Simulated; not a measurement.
# FeB3Pt: from a guess to a relaxed structure, part 2 of 2

Where does this trial cell of FeB3Pt go when cell and atoms are let free?

DFT PBE, scalar-relativistic, plane waves, PAW. Earlier steps stand in the parts before.

**4. Relaxation on the finer mesh**

The end of the coarse run is made exact in the group found at a tolerance of 0.06 Å and reduced to its primitive cell.

File input.yaml:

```yaml
crystal:
  lattice:
    - [4.1018957694, 0.0, 0.0]
    - [0.0, 4.1018957694, 0.0]
    - [0.0, 0.0, 4.1018957694]
  atoms:
    - { symbol: Fe, position: [0.0, 0.0, 0.0], spin: 3.39 }
    - { symbol: B, position: [0.0, 0.5, 0.5] }
    - { symbol: B, position: [0.5, 0.5, 0.0] }
    - { symbol: B, position: [0.5, 0.0, 0.5] }
    - { symbol: Pt, position: [0.5, 0.5, 0.5] }
basis:
  ecutwfc: 420
kpoints:
  mp_grid: { grid: [10, 10, 10] }
hamiltonian:
  xc: pbe
scf:
  occupations: { method: gaussian, width: 0.1 }
output:
  forces: true
  stress: true
  eigenvalues: true
  populations: true
magnetization:
  spin_polarized: true
relax:
  adjacent_minimum: "off"
  f_tol: 0.01
  max_steps: 80
  cell: { stress_tol: 0.05 }
```

Launch:

```sh
dft run input.yaml --threads 1 --pin off --max-ram 2560MiB --backend cpu --events-out ev --progress --plain --runs-dir out
```

Standard output, cut to the lines that bear on the results:

```text
Warning: RAYON_NUM_THREADS=1 ignored (pool sized by the plan → 1); use --threads N
[...]
Pseudopotentials: kind: paw
Pseudopotential: Fe, paw, valence charge 16, recommended cutoff 420 eV (normal), Fe.paw
Pseudopotential: B, paw, valence charge 3, recommended cutoff 420 eV (normal), B.paw
Pseudopotential: Pt, paw, valence charge 18, recommended cutoff 420 eV (normal), Pt.paw
Functional definition: PBE
[...]
Crystal: 5 atoms, lattice volume = 69.017 Å³
Basis set: ecut = 420 eV, 1357 PW (Γ), exchange–correlation on 60×60×60 points (8 copies of the dense FFT grid, shifted against one another)
Bands: 29, of which v1, the nominal top of the filled ones, is band 22 counted from 1 (21 counted from 0)
Symmetry: 48 space group operations
Space group: Pm-3m (ITA 221), of the structure as read, at distance tolerance 4.1e-5 Å
[...]
--- Relaxed structure (2 steps of the walk, 2 accepted, 1 SCFs on fresh bases) ---
  F+E_penalty+E_count = -17464.03409042 eV   max|allowed force component| = 1.176e-29 eV/Å   (the final SCF, on the basis selected at the relaxed cell)
  cell:  # Å, volume = 68.8606 Å³
    - [4.098801641493069, 8.024708101613482e-35, -3.2098832406453924e-35]
    - [8.024708101613482e-35, 4.098801641493069, 0.0]
    - [-4.81482486096809e-35, 0.0, 4.098801641493069]
  atoms:
    - { symbol: Fe, position: [-2.15808899646595e-36, 3.0567832811132334e-39, 1.1310098140119e-37] }
    - { symbol: B, position: [4.096089596691745e-37, 0.5, 0.5] }
    - { symbol: B, position: [0.5, 0.5, -5.502209906003749e-38] }
    - { symbol: B, position: [0.5, 1.1004419812007632e-37, 0.5] }
    - { symbol: Pt, position: [0.5, 0.5, 0.5] }
--- Löwdin populations: 5 sites ---
  site symbol       q [e]    m [muB]
     0     Fe     15.2360     3.1543
     1      B      3.5398    -0.1177
     2      B      3.5398    -0.1177
     3      B      3.5398    -0.1177
     4     Pt     16.9801    -0.0541
  spilling = 0.003828 (of n_electrons = 43.000000)
```

It took 25 s on 1 thread of Intel Xeon 6975P-C (Granite Rapids), shared host; peak memory 0.51 GiB.

Step by step:

| step | energy from step 1 (eV/cell) | largest force component (eV/Å) | pressure (GPa) | volume (Å³) |
| --- | --- | --- | --- | --- |
| 1 | 0.0000 | 0.0000 | -0.29 | 69.02 |
| 2 | -0.0003 | 0.0000 | 0.00 | 68.86 |
| 3 | -0.0001 | 0.0000 | 0.00 | 68.86 |

Step 1 is the start. Step 3 repeats the geometry before it on a plane-wave basis chosen anew for that cell, so its energy need not be comparable with the rows above.

|  | before | after | change |
| --- | --- | --- | --- |
| a (Å) | 4.102 | 4.099 | -0.1 % |
| b (Å) | 4.102 | 4.099 | -0.1 % |
| c (Å) | 4.102 | 4.099 | -0.1 % |
| volume (Å³/atom) | 13.80 | 13.77 | -0.2 % |
| shortest distance (Å) | 2.051 | 2.049 | -0.1 % |
| space group (0.01 Å) | Pm-3m | Pm-3m | same |

Forces and stress were held to the start's 48 operations: a distortion of lower symmetry was not tested.

Site by site:

```csv
atom,moment in the atom's sphere (μB),Löwdin electrons
Fe1,3.06,15.24
B2,-0.04,3.54
B3,-0.04,3.54
B4,-0.04,3.54
Pt5,-0.07,16.98
```

The Löwdin counts miss 0.16 of the 43 electrons, which the atomic orbitals do not span, so they are no charges.

**5. Variant: xc lda, ecutwfc left out**

File input.yaml:

```yaml
crystal:
  lattice:
    - [4.0988016415, 0.0, 0.0]
    - [0.0, 4.0988016415, 0.0]
    - [0.0, 0.0, 4.0988016415]
  atoms:
    - { symbol: Fe, position: [0.0, 0.0, 0.0], spin: 3.39 }
    - { symbol: B, position: [0.0, 0.5, 0.5] }
    - { symbol: B, position: [0.5, 0.5, 0.0] }
    - { symbol: B, position: [0.5, 0.0, 0.5] }
    - { symbol: Pt, position: [0.5, 0.5, 0.5] }
kpoints:
  mp_grid: { grid: [10, 10, 10] }
hamiltonian:
  xc: lda
scf:
  occupations: { method: gaussian, width: 0.1 }
output:
  forces: true
  eigenvalues: true
  stress: true
magnetization:
  spin_polarized: true
```

Launch:

```sh
dft run input.yaml --threads 1 --pin off --max-ram 2560MiB --backend cpu --events-out ev --progress --plain --runs-dir out
```

Standard output:

```text
Warning: RAYON_NUM_THREADS=1 ignored (pool sized by the plan → 1); use --threads N
[... 5 set-up lines as earlier in the session ...]
Functional definition: SPW92
  exchange = slater_x
  correlation = pw_c
Crystal: 5 atoms, lattice volume = 68.861 Å³
Basis set: ecut = 420 eV, 1357 PW (Γ)
Bands: 29, of which v1, the nominal top of the filled ones, is band 22 counted from 1 (21 counted from 0)
[... 2 set-up lines as earlier in the session ...]
Magnetic group: BNS 221.92 (UNI 1594), of the structure as read, at distance tolerance 4.1e-5 Å
k-points: 56 of 1000
[... 4 set-up lines as earlier in the session ...]
PAW frozen core: Fe, regenerated for the run's functional, and the local potential with it (the file was generated under x = pbe(κ = 0.804, μ = 0.2195149727645171), c = pbe(β = 0.06672455060314922))
PAW frozen core: B, regenerated for the run's functional, and the local potential with it (the file was generated under x = pbe(κ = 0.804, μ = 0.2195149727645171), c = pbe(β = 0.06672455060314922))
PAW frozen core: Pt, regenerated for the run's functional, and the local potential with it (the file was generated under x = pbe(κ = 0.804, μ = 0.2195149727645171), c = pbe(β = 0.06672455060314922))
[... 4 set-up lines as earlier in the session ...]
Starting moments: Σ|m| = 3.39 μB on 1 of 5 sites
[... 1 set-up line as earlier in the session ...]
Functional: x = slater, c = lda
SCF iter   1: F=—  HF=-17107.324838 eV  |F-HF|=—  |Δ(HF+E_count)|=         —  Δρ=5.74e-2 (↑5.74e-2 ↓5.29e-2)  dr2=8.93e0  dr2_m=4.16e-2  M=2.921 μB ∫|m|=3.628 μB  β_m=0.30  ethr=3.10e-3  ⟨swp⟩=5.2  Hψ=11587  notcnv=0
Mixer restart at iter 1: flushing history
preconditioner: auto → Kerker (q_TF=auto, 2.522 Å⁻¹)  [metal: Δε(μ)=0.011 eV  Ē_g=6.479 eV  σ=0.100 eV  W_gap=0.06  n_scr=18 (ndim 8)  ℏωp=23.3 eV  f_vac=0.000  D(μ)=6.81/eV (n_scr^D=80)]
spin=Collinear: Kerker preconditioning applied to the charge; magnetization (m = ρ↑ − ρ↓) channel mixes plain (no charge-response kernel on spin).
SCF iter   2: F=—  HF=-17106.117192 eV  |F-HF|=—  |Δ(HF+E_count)|=    1.21e0  Δρ=2.90e-2 (↑2.90e-2 ↓2.49e-2)  dr2=1.33e0  dr2_m=1.73e-2  M=2.796 μB ∫|m|=3.658 μB  β_m=0.39  ethr=3.10e-3  ⟨swp⟩=2.0  Hψ=6165  notcnv=0  defer=113
SCF iter   3: F=—  HF=-17106.045333 eV  |F-HF|=—  |Δ(HF+E_count)|=   7.19e-2  Δρ=1.21e-2 (↑1.21e-2 ↓1.20e-2)  dr2=1.73e-1  dr2_m=9.80e-3  M=2.757 μB ∫|m|=3.573 μB  β_m=0.70  ethr=3.10e-3  ⟨swp⟩=2.0  Hψ=5375  notcnv=0  defer=117
SCF iter   4: F=—  HF=-17106.175568 eV  |F-HF|=—  |Δ(HF+E_count)|=   1.30e-1  Δρ=9.21e-3 (↑9.21e-3 ↓3.20e-3)  dr2=4.51e-2  dr2_m=1.01e-2  M=2.662 μB ∫|m|=3.506 μB  β_m=0.66  ethr=4.02e-4  ⟨swp⟩=2.1  Hψ=6580  notcnv=0  defer=123
SCF iter   5: F=—  HF=-17106.155267 eV  |F-HF|=—  |Δ(HF+E_count)|=   2.03e-2  Δρ=5.97e-3 (↑1.31e-3 ↓5.97e-3)  dr2=3.66e-2  dr2_m=5.83e-3  M=2.609 μB ∫|m|=3.455 μB  β_m=0.73  ethr=1.05e-4  ⟨swp⟩=2.0  Hψ=6063  notcnv=0  defer=123
SCF iter   6: F=—  HF=-17106.151155 eV  |F-HF|=—  |Δ(HF+E_count)|=   4.11e-3  Δρ=3.10e-3 (↑7.40e-4 ↓3.10e-3)  dr2=6.80e-3  dr2_m=1.29e-3  M=2.600 μB ∫|m|=3.505 μB  β_m=0.66  ethr=8.52e-5  ⟨swp⟩=2.1  Hψ=5089  notcnv=0  defer=128
SCF iter   7: F=—  HF=-17106.151788 eV  |F-HF|=—  |Δ(HF+E_count)|=   6.33e-4  Δρ=2.19e-3 (↑4.64e-4 ↓2.19e-3)  dr2=3.74e-3  dr2_m=6.09e-4  M=2.608 μB ∫|m|=3.506 μB  β_m=0.83  ethr=1.58e-5  ⟨swp⟩=1.0  Hψ=3542  notcnv=0  defer=123
SCF iter   8: F=—  HF=-17106.152125 eV  |F-HF|=—  |Δ(HF+E_count)|=   3.37e-4  Δρ=4.09e-4 (↑1.46e-4 ↓4.09e-4)  dr2=1.73e-4  dr2_m=1.34e-5  M=2.613 μB ∫|m|=3.501 μB  β_m=0.84  ethr=8.69e-6  ⟨swp⟩=1.9  Hψ=3717  notcnv=0  defer=122
SCF iter   9: F=—  HF=-17106.152138 eV  |F-HF|=—  |Δ(HF+E_count)|=   1.34e-5  Δρ=8.92e-5 (↑2.84e-5 ↓8.92e-5)  dr2=6.23e-6  dr2_m=1.55e-6  M=2.613 μB ∫|m|=3.501 μB  β_m=0.92  ethr=4.03e-7  ⟨swp⟩=2.0  Hψ=3819  notcnv=0  defer=122
SCF iter  10: F=—  HF=-17106.152139 eV  |F-HF|=—  |Δ(HF+E_count)|=   8.02e-7  Δρ=3.78e-5 (↑9.02e-6 ↓3.78e-5)  dr2=1.14e-6  dr2_m=2.75e-7  M=2.612 μB ∫|m|=3.501 μB  β_m=0.85  ethr=1.45e-8  ⟨swp⟩=2.2  Hψ=5416  notcnv=0  defer=122
SCF iter  11: F=—  HF=-17106.152139 eV  |F-HF|=—  |Δ(HF+E_count)|=   1.49e-8  Δρ=9.26e-6 (↑3.56e-6 ↓9.26e-6)  dr2=5.12e-8  dr2_m=2.22e-8  M=2.612 μB ∫|m|=3.501 μB  β_m=0.92  ethr=2.65e-9  ⟨swp⟩=1.8  Hψ=3648  notcnv=0  defer=122
SCF iter  12: F=—  HF=-17106.152139 eV  |F-HF|=—  |Δ(HF+E_count)|=   5.39e-9  Δρ=4.13e-6 (↑1.01e-6 ↓4.13e-6)  dr2=1.33e-8  dr2_m=2.88e-9  M=2.612 μB ∫|m|=3.501 μB  β_m=0.95  ethr=1.19e-10  ⟨swp⟩=1.9  Hψ=3837  notcnv=0  defer=122
SCF iter  13: F=-17106.152139 eV  HF=-17106.152139 eV  |F-HF|=4.44e-9  |Δ(HF+E_count)|=  6.77e-10  Δρ=1.98e-6 (↑4.51e-7 ↓1.98e-6)  dr2=4.71e-9  dr2_m=4.01e-10  M=2.612 μB ∫|m|=3.501 μB  ethr=3.09e-11  ⟨swp⟩=6.1  Hψ=10616  notcnv=0
SCF 1 converged in 13 iterations: F = -17106.152139 eV  dr2 = 4.71e-9
SCF converged after 13 iterations
Magnetization: 2.6122 μB (22.8061 up, 20.1939 down)
Absolute magnetization: 3.5060 μB (∫|ρ↑−ρ↓|, with the PAW one-centre terms)
Spin contamination: 0.3829 ħ² per cell (⟨S²⟩ above its minimum at these occupations)
Per-site moments (μB) at R_I (Å): [(2.9691980548155095, 1.195544804620321), (-0.04043255594528281, 0.8453778385593751), (-0.040432555945283215, 0.8453778385593751), (-0.04043255594528235, 0.8453778385593751), (-0.08554258256814459, 0.8453778385593751)]
Free energy (F): -17106.152139 eV
Harris-Foulkes:  -17106.152139 eV  (|F-HF|=4.44e-9)
Internal energy: -17106.122659 eV  (E = F + TS)
E sigma→0 (E₀):  -17106.137399 eV
Entropy (-TS):   -0.029480 eV (-5.896 meV/atom)
Fermi energy:    11.001695 eV
--- Per-component energies (eV) ---
  E_band       = -680.558085
  E_kinetic    = 1106.074332
  E_local      = -5464.043904  (includes V_loc(G=0)·N_el)
  E_nonlocal   = 476.684444
  E_hartree    = 2183.469687
  E_xc         = -462.823313
  E_vxc        = -554.649486  (∫ρ·V_xc dr)
  E_paw        = -10705.326812  (= ΣΔE_a)
  E_vpaw       = -611.560389  (= ΣTr[D̂ρ^β])
  E_aug_tail   = 0.000998  (compensation charges beyond the density's cutoff)
  E_ewald      = -4241.161000
  E_core_change = 1.002908  (= ΣΔE_core)
  E_smearing   = -0.029480  (= −TS)
  E_closure    = 0.000000  (closes the sum)
  Σ components = -17106.152139   (vs F -17106.152139, Δ=0.00e0)
--- Forces (eV/Å), atoms counted from 1 ---
  atom   1  Fe    -0.00000000    -0.00000000    -0.00000000
  atom   2  B      0.00000000     0.00000000     0.00000000
  atom   3  B     -0.00000000     0.00000000    -0.00000000
  atom   4  B     -0.00000000    -0.00000000     0.00000000
  atom   5  Pt     0.00000000     0.00000000     0.00000000
  max |Σ_I F_I| component: 5.74e-29 eV/Å
--- Stress (GPa, compression-positive) ---
       -8.032898      -0.000000       0.000000
       -0.000000      -8.032898       0.000000
        0.000000       0.000000      -8.032898
  P = ⅓ Tr σ = -8.0329 GPa (-80.329 kbar)
--- Band table (eV; the first three rows and the last of 112) ---
  k-point 0 ↑: bands = ["-89.7434", "-76.9561", "-43.8930", "-43.8930", "-43.8930", "-43.4045", "-43.4045", "-43.4045", "-0.6440", "2.2275", "2.2275", "5.9291", "5.9291", "5.9291", "7.6226", "7.6226", "7.6226", "8.2949", "8.2949", "8.5290", "8.5290", "8.5290", "11.6422", "12.5097", "12.5097", "12.5097", "13.1267", "13.1267", "13.4042"]
  k-point 1 ↑: bands = ["-89.7434", "-76.9561", "-43.8930", "-43.8930", "-43.8928", "-43.4045", "-43.4045", "-43.4045", "-0.5672", "2.2404", "2.2485", "5.8221", "5.8221", "5.9363", "7.0736", "7.6331", "7.6331", "8.2563", "8.3871", "8.5215", "8.6478", "8.6478", "11.8674", "12.4534", "12.5921", "12.5921", "12.7443", "13.1593", "13.3972"]
  k-point 2 ↑: bands = ["-89.7434", "-76.9561", "-43.8929", "-43.8929", "-43.8925", "-43.4047", "-43.4045", "-43.4045", "-0.3473", "2.2749", "2.3116", "5.5872", "5.5872", "5.9551", "6.0140", "7.6165", "7.6165", "8.1547", "8.4804", "8.5018", "8.9698", "8.9698", "11.6193", "12.3343", "12.7922", "12.7922", "13.1221", "13.2207", "13.3855"]
  k-point 55 ↓: bands = ["-89.8012", "-73.8524", "-43.9577", "-43.9577", "-43.9577", "-40.3844", "-40.3844", "-40.3844", "3.4769", "3.4769", "3.5214", "3.9448", "3.9448", "3.9448", "4.4965", "4.4965", "4.4965", "10.8258", "10.8258", "10.8258", "11.1917", "11.1917", "11.3799", "11.5746", "11.5746", "11.5746", "14.9097", "14.9097", "14.9097"]
```

Wall time 8.4 s (1 thread of Intel Xeon 6975P-C (Granite Rapids), shared host); peak memory 0.49 GiB.

```csv
run,ending,energy change,pressure (GPa),gap (eV),abs. moment (μB),force (eV/Å),cycles,time
step 4,converged,-,0.0,0.00,3.63,0.00,-,25 s
variant,converged,not comparable,-8.0,0.00,3.51,0.00,13,8.4 s
```

Total energies don't compare across a change of functional; the pressure goes from 0.0 to -8.0 GPa and the absolute moment goes from 3.63 to 3.51 μB. At this fixed cell a lower pressure means that this functional prefers a smaller volume than the reference.

**6. Results**

What follows sums up all 2 parts. Changes of volume or cell count from the first structure of part 1.

| quantity | value |
| --- | --- |
| symmetry at the end (tolerance 0.05 Å) | space group Pm-3m (No. 221) |
| conventional cell | a = 4.099 Å, b = 4.099 Å, c = 4.099 Å, α = 90.00°, β = 90.00°, γ = 90.00° |
| volume | 13.77 Å³/atom |
| energy over the elements | +1.44 eV/atom |
| gap on the mesh | none (metal) |
| total moment | 2.73 μB/cell |

What this shows: The space group Pm-3m (No. 221) is kept, and the volume per atom grows by 44.0 % from the first guess. With a positive formation energy it can't be a ground state. No finished test with a distortion of lower symmetry is shown, so the end may be a saddle point. Spin-orbit coupling is left out for Pt. Other magnetic orders were not searched.
